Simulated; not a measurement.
# LiBe: a listed cell, distorted in several ways, part 2 of 2

Aim: see how energy, forces, stress and gap of LiBe answer to random distortions, further strains and shifts, distortions that keep the symmetry, other functionals. Nothing is relaxed unless a step says so.

DFT PBE, scalar-relativistic, plane waves, PAW.

### Step 5. A change within the space group

Against the listed cell: strain xx, yy, zz, yz, xz, xy = -2.4, -6.9, +0.6, +0.0, -0.4, +0.0 %; atoms moved by 0.25 Å root mean square, at most 0.35 Å.

Input file input.yaml:

```yaml
crystal:
  lattice:
    - [2.2414564825, 0.0, -0.0096890616]
    - [0.0, 3.3638167939, 0.0]
    - [-0.4154682167, 0.0, 5.547916556]
  atoms:
    - { symbol: Li, position: [0.8656152327, 0.25, 0.1935536601] }
    - { symbol: Li, position: [0.1343847673, 0.75, 0.8064463399] }
    - { symbol: Be, position: [0.7529294862, 0.25, 0.5816706899] }
    - { symbol: Be, position: [0.2470705138, 0.75, 0.4183293101] }
basis:
  ecutwfc: 420
kpoints:
  mp_grid: { grid: [18, 12, 8] }
hamiltonian:
  xc: pbe
scf:
  occupations: { method: gaussian, width: 0.1 }
output:
  forces: true
  stress: true
  eigenvalues: true
  populations: true
```

Command:

```bash
> dft run input.yaml --threads 1 --pin off --max-ram 1331MiB --backend cpu --events-out ev --progress --plain --runs-dir out
```

Output:

```text
Warning: RAYON_NUM_THREADS=1 ignored (pool sized by the plan → 1); use --threads N
Engine: dft, x86_64-unknown-linux-gnu
Pseudopotentials: kind: paw
Pseudopotential: Li, paw, valence charge 3, recommended cutoff 420 eV (normal), Li.paw
Pseudopotential: Be, paw, valence charge 2, recommended cutoff 420 eV (normal), Be.paw
Functional definition: PBE
  parameter kappa = 0.804
  parameter beta = 0.06672455060314922
  exchange = pbe_x(kappa = kappa, mu = beta*pi^2/3)
  correlation = pbe_c(beta = beta)
Crystal: 4 atoms, lattice volume = 41.817 Å³
Basis set: ecut = 420 eV, 823 PW (Γ), exchange–correlation on 30×48×80 points (8 copies of the dense FFT grid, shifted against one another)
Bands: 9, of which v1, the nominal top of the filled ones, is band 5 counted from 1 (4 counted from 0)
Symmetry: 4 space group operations
Space group: P21/m (ITA 11), of the structure as read, at distance tolerance 3.5e-5 Å
k-points: 518 of 1728
Non-local potential: Li, projectors of the file, l = 0: 3, l = 1: 2, l = 2: 1
Non-local potential: Be, projectors of the file, l = 0: 2, l = 1: 2, l = 2: 1
PAW form: soft (Blöchl's): semilocal exchange-correlation on the pseudo side does not see the compensation charge
PAW one-centre angular grid: Li, 110 points (default); XC on 64 Gauss nodes
PAW one-centre angular grid: Be, 110 points (default); XC on 64 Gauss nodes
Initial density: superposition of atomic densities (neutral atoms: chi_scale 0, normalization atom), corrected by the library's trained network
Initial wavefunctions: pseudopotential atomic-orbital guess
Functional: x = pbe(κ = 0.804, μ = 0.2195149727645171), c = pbe(β = 0.06672455060314922)
SCF iter   1: F=—  HF=-593.853660 eV  |F-HF|=—  |Δ(HF+E_count)|=         —  Δρ=2.90e-3  dr2=1.25e-2  ethr=1.77e-3  ⟨swp⟩=5.0  Hψ=32593  notcnv=0
preconditioner: auto → none  [metal: Δε(μ)=0.011 eV  Ē_g=7.410 eV  σ=0.100 eV  W_gap=0.06  n_scr=4 (ndim 8)  ℏωp=14.1 eV  f_vac=0.000  D(μ)=1.06/eV (n_scr^D=4)  sad-step TF]
SCF iter   2: F=—  HF=-593.852086 eV  |F-HF|=—  |Δ(HF+E_count)|=   1.57e-3  Δρ=1.71e-3  dr2=4.16e-3  ethr=1.25e-4  ⟨swp⟩=1.0  Hψ=8806  notcnv=0
SCF iter   3: F=—  HF=-593.851238 eV  |F-HF|=—  |Δ(HF+E_count)|=   8.48e-4  Δρ=1.75e-4  dr2=7.44e-5  ethr=4.16e-5  ⟨swp⟩=1.1  Hψ=4673  notcnv=0
SCF iter   4: F=—  HF=-593.851191 eV  |F-HF|=—  |Δ(HF+E_count)|=   4.77e-5  Δρ=7.98e-5  dr2=9.10e-6  ethr=7.44e-7  ⟨swp⟩=2.1  Hψ=5532  notcnv=0
SCF iter   5: F=—  HF=-593.851189 eV  |F-HF|=—  |Δ(HF+E_count)|=   1.68e-6  Δρ=1.71e-5  dr2=3.75e-7  ethr=9.10e-8  ⟨swp⟩=1.1  Hψ=4672  notcnv=0
SCF iter   6: F=-593.851189 eV  HF=-593.851189 eV  |F-HF|=1.14e-9  |Δ(HF+E_count)|=   5.96e-8  Δρ=1.55e-6  dr2=2.05e-9  ethr=1.00e-9  ⟨swp⟩=4.7  Hψ=15085  notcnv=0
SCF 1 converged in 6 iterations: F = -593.851189 eV  dr2 = 2.05e-9
SCF converged after 6 iterations
Free energy (F): -593.851189 eV
Harris-Foulkes:  -593.851189 eV  (|F-HF|=1.14e-9)
Internal energy: -593.845390 eV  (E = F + TS)
E sigma→0 (E₀):  -593.848289 eV
Entropy (-TS):   -0.005799 eV (-1.450 meV/atom)
Fermi energy:    4.324365 eV
--- Per-component energies (eV) ---
  E_band       = -158.889254
  E_kinetic    = 87.255085
  E_local      = -243.712648  (includes V_loc(G=0)·N_el)
  E_nonlocal   = -56.288152
  E_hartree    = 75.722296
  E_xc         = -60.987466
  E_vxc        = -69.265991  (∫ρ·V_xc dr)
  E_paw        = -161.448406  (= ΣΔE_a)
  E_vpaw       = -28.322021  (= ΣTr[D̂ρ^β])
  E_aug_tail   = 0.000037  (compensation charges beyond the density's cutoff)
  E_ewald      = -234.386134
  E_smearing   = -0.005799  (= −TS)
  E_closure    = 0.000000  (closes the sum)
  Σ components = -593.851189   (vs F -593.851189, Δ=0.00e0)
--- Forces (eV/Å), atoms counted from 1 ---
  atom   1  Li    -0.21214611    -0.00000000    -1.27863548
  atom   2  Li     0.21214611     0.00000000     1.27863548
  atom   3  Be    -0.37938561    -0.00000000    -0.45845129
  atom   4  Be     0.37938561     0.00000000     0.45845129
  max |Σ_I F_I| component: 5.55e-17 eV/Å
--- Stress (GPa, compression-positive) ---
        3.460495       0.000000       1.189848
        0.000000      12.540565       0.000000
        1.189849       0.000000      10.930965
  P = ⅓ Tr σ = 8.9773 GPa (89.773 kbar)
--- Band table (eV; the first three rows and the last of 518) ---
  k-point 0: bands = ["-41.5705", "-41.5495", "-3.5770", "1.3116", "1.8842", "3.9632", "9.7828", "10.3803", "10.8250"]
  k-point 1: bands = ["-41.5704", "-41.5496", "-3.5676", "0.8848", "2.4564", "3.9813", "9.3733", "9.9943", "10.7777"]
  k-point 2: bands = ["-41.5702", "-41.5498", "-3.5442", "0.4160", "3.3578", "4.0266", "8.3720", "9.4175", "10.7389"]
  k-point 517: bands = ["-41.4220", "-41.4220", "2.4890", "2.4890", "6.2006", "6.2006", "8.2149", "8.2149", "8.9828"]
--- Löwdin populations: 4 sites ---
  site symbol       q [e]
     0     Li      2.8766
     1     Li      2.8766
     2     Be      1.2702
     3     Be      1.2702
  spilling = 0.170643 (of n_electrons = 10.000000)
```

Wall time 47 s (1 thread of an x86-64 CPU, shared host); peak memory 0.47 GiB.

Per atom:

```tsv
atom	Löwdin electrons
Li1	2.88
Li2	2.88
Be3	1.27
Be4	1.27
```

The Löwdin counts miss 1.71 of the 10 electrons, which the atomic orbitals do not span, so they are no charges.

### Step 6. Random moves and strain, cell strained

The change: strain xx, yy, zz, yz, xz, xy = +4.3, +2.6, +0.5, -0.3, +0.1, +0.7 %; atoms moved by 0.06 Å root mean square, at most 0.08 Å.

Input file input.yaml:

```yaml
crystal:
  lattice:
    - [2.3958156316, 0.0151535086, 0.0019515882]
    - [0.0238443017, 3.7064521834, -0.0124640668]
    - [-0.4145237897, -0.0216731653, 5.5390980844]
  atoms:
    - { symbol: Li, position: [0.7444583045, 0.243506373, 0.1526776469] }
    - { symbol: Li, position: [0.2584461299, 0.7513369232, 0.8389302643] }
    - { symbol: Be, position: [0.7521135525, 0.2340814797, 0.5856973047] }
    - { symbol: Be, position: [0.2449863685, 0.7710752241, 0.4226947841] }
basis:
  ecutwfc: 420
kpoints:
  mp_grid: { grid: [16, 10, 8] }
hamiltonian:
  xc: pbe
scf:
  occupations: { method: gaussian, width: 0.1 }
output:
  forces: true
  stress: true
  eigenvalues: true
```

Command:

```bash
> dft run input.yaml --threads 1 --pin off --max-ram 1331MiB --backend cpu --events-out ev --progress --plain --runs-dir out
```

Output:

```text
Warning: RAYON_NUM_THREADS=1 ignored (pool sized by the plan → 1); use --threads N
Engine: dft, x86_64-unknown-linux-gnu
Pseudopotentials: kind: paw
Pseudopotential: Li, paw, valence charge 3, recommended cutoff 420 eV (normal), Li.paw
Pseudopotential: Be, paw, valence charge 2, recommended cutoff 420 eV (normal), Be.paw
Functional definition: PBE
  parameter kappa = 0.804
  parameter beta = 0.06672455060314922
  exchange = pbe_x(kappa = kappa, mu = beta*pi^2/3)
  correlation = pbe_c(beta = beta)
Crystal: 4 atoms, lattice volume = 49.187 Å³
Basis set: ecut = 420 eV, 949 PW (Γ), exchange–correlation on 36×50×80 points (8 copies of the dense FFT grid, shifted against one another)
Bands: 9, of which v1, the nominal top of the filled ones, is band 5 counted from 1 (4 counted from 0)
Symmetry: 1 space group operations
Space group: P1 (ITA 1), of the structure as read, at distance tolerance 3.7e-5 Å
k-points: 644 of 1280 (time reversal used)
Non-local potential: Li, projectors of the file, l = 0: 3, l = 1: 2, l = 2: 1
Non-local potential: Be, projectors of the file, l = 0: 2, l = 1: 2, l = 2: 1
PAW form: soft (Blöchl's): semilocal exchange-correlation on the pseudo side does not see the compensation charge
PAW one-centre angular grid: Li, 110 points (default); XC on 64 Gauss nodes
PAW one-centre angular grid: Be, 110 points (default); XC on 64 Gauss nodes
Initial density: superposition of atomic densities (neutral atoms: chi_scale 0, normalization atom), corrected by the library's trained network
Initial wavefunctions: pseudopotential atomic-orbital guess
Functional: x = pbe(κ = 0.804, μ = 0.2195149727645171), c = pbe(β = 0.06672455060314922)
SCF iter   1: F=—  HF=-594.159715 eV  |F-HF|=—  |Δ(HF+E_count)|=         —  Δρ=1.65e-3  dr2=2.35e-3  ethr=1.77e-3  ⟨swp⟩=5.0  Hψ=39789  notcnv=0
preconditioner: auto → none  [metal: Δε(μ)=0.017 eV  Ē_g=6.618 eV  σ=0.100 eV  W_gap=0.09  n_scr=8 (ndim 8)  ℏωp=13.0 eV  f_vac=0.000  D(μ)=1.03/eV (n_scr^D=4)  sad-step TF]
SCF iter   2: F=—  HF=-594.159422 eV  |F-HF|=—  |Δ(HF+E_count)|=   2.93e-4  Δρ=1.07e-3  dr2=1.01e-3  ethr=2.35e-5  ⟨swp⟩=1.0  Hψ=10948  notcnv=0
SCF iter   3: F=—  HF=-594.159237 eV  |F-HF|=—  |Δ(HF+E_count)|=   1.86e-4  Δρ=1.66e-4  dr2=7.22e-5  ethr=1.01e-5  ⟨swp⟩=2.0  Hψ=7385  notcnv=0
SCF iter   4: F=—  HF=-594.159263 eV  |F-HF|=—  |Δ(HF+E_count)|=   2.68e-5  Δρ=8.23e-5  dr2=1.14e-5  ethr=7.22e-7  ⟨swp⟩=2.0  Hψ=6745  notcnv=0
SCF iter   5: F=—  HF=-594.159263 eV  |F-HF|=—  |Δ(HF+E_count)|=   5.84e-7  Δρ=2.68e-5  dr2=3.08e-7  ethr=1.14e-7  ⟨swp⟩=1.4  Hψ=6040  notcnv=0
SCF iter   6: F=-594.159263 eV  HF=-594.159263 eV  |F-HF|=5.27e-9  |Δ(HF+E_count)|=   4.51e-7  Δρ=7.14e-6  dr2=4.71e-8  ethr=1.00e-9  ⟨swp⟩=5.1  Hψ=25216  notcnv=0
SCF 1 converged in 6 iterations: F = -594.159263 eV  dr2 = 4.71e-8
SCF converged after 6 iterations
Free energy (F): -594.159263 eV
Harris-Foulkes:  -594.159263 eV  (|F-HF|=5.27e-9)
Internal energy: -594.154108 eV  (E = F + TS)
E sigma→0 (E₀):  -594.156686 eV
Entropy (-TS):   -0.005155 eV (-1.289 meV/atom)
Fermi energy:    3.381653 eV
--- Per-component energies (eV) ---
  E_band       = -166.816728
  E_kinetic    = 80.277349
  E_local      = -244.012245  (includes V_loc(G=0)·N_el)
  E_nonlocal   = -57.466107
  E_hartree    = 74.139850
  E_xc         = -58.384814
  E_vxc        = -65.864401  (∫ρ·V_xc dr)
  E_paw        = -161.019438  (= ΣΔE_a)
  E_vpaw       = -28.030985  (= ΣTr[D̂ρ^β])
  E_aug_tail   = 0.000021  (compensation charges beyond the density's cutoff)
  E_ewald      = -227.688724
  E_smearing   = -0.005155  (= −TS)
  E_closure    = -0.000000  (closes the sum)
  Σ components = -594.159263   (vs F -594.159263, Δ=0.00e0)
--- Forces (eV/Å), atoms counted from 1 ---
  atom   1  Li    -0.01210855     0.17936157     0.05003998
  atom   2  Li    -0.00206692    -0.13679437     0.15834157
  atom   3  Be     0.00138856     0.42884797    -0.25699232
  atom   4  Be     0.01278732    -0.47142260     0.04857242
  max |Σ_I F_I| component: 3.83e-5 eV/Å
--- Stress (GPa, compression-positive) ---
       -6.280164      -0.613528       0.080210
       -0.613527      -2.555964       0.155068
        0.080212       0.155067      -1.462800
  P = ⅓ Tr σ = -3.4330 GPa (-34.330 kbar)
--- Band table (eV; the first three rows and the last of 644) ---
  k-point 0: bands = ["-42.6365", "-42.5496", "-3.7971", "0.6947", "1.4380", "2.9114", "7.4019", "9.1412", "9.2642"]
  k-point 1: bands = ["-42.6365", "-42.5496", "-3.7810", "0.2681", "2.0058", "2.9455", "7.3283", "8.2880", "9.6528"]
  k-point 2: bands = ["-42.6365", "-42.5496", "-3.7403", "-0.2406", "2.8716", "3.1013", "7.0280", "7.6073", "8.8189"]
  k-point 643: bands = ["-42.5585", "-42.4776", "1.8885", "2.0042", "4.9882", "5.2735", "5.9148", "5.9985", "7.5040"]
```

Wall time 88 s (1 thread of an x86-64 CPU, shared host).

The SCF converged, but the job hit its time limit in the analysis after it, so its record is incomplete and it isn't used below.

### Step 7. Summary of results

This closing draws on all 2 parts.

| step | case | energy (meV/atom) | pressure (GPa) | largest force (eV/Å) | gap on the mesh (eV) |
| --- | --- | --- | --- | --- | --- |
| 2 | functional and cell changed: LDA | n/a | 2.8 | 0.06 | 0.00 |
| 3 | a change within a subgroup | +0.0 | 2.2 | 0.40 | 0.00 |
| 4 | a change within the space group | +125.7* | -2.0 | 1.11 | 0.00 |
| 5 | a change within the space group | +58.7* | 9.0 | 1.30 | 0.00 |
| 6 | random moves and strain, cell strained | timeout |  |  |  |

Energies are counted from step 3, with the smearing taken to zero; a star marks another k mesh, which can shift energies by itself, so starred rows don't rank against the others. Other atoms or functionals have another zero of energy (n/a). A gap of 0.00 means none on the mesh at this level.

What this shows: Among the distorted cells of the listed formula and level the largest force, 1.30 eV/Å, comes in step 5, shared by 2 atoms. The distorted cells of the listed formula and level show no gap on the mesh.
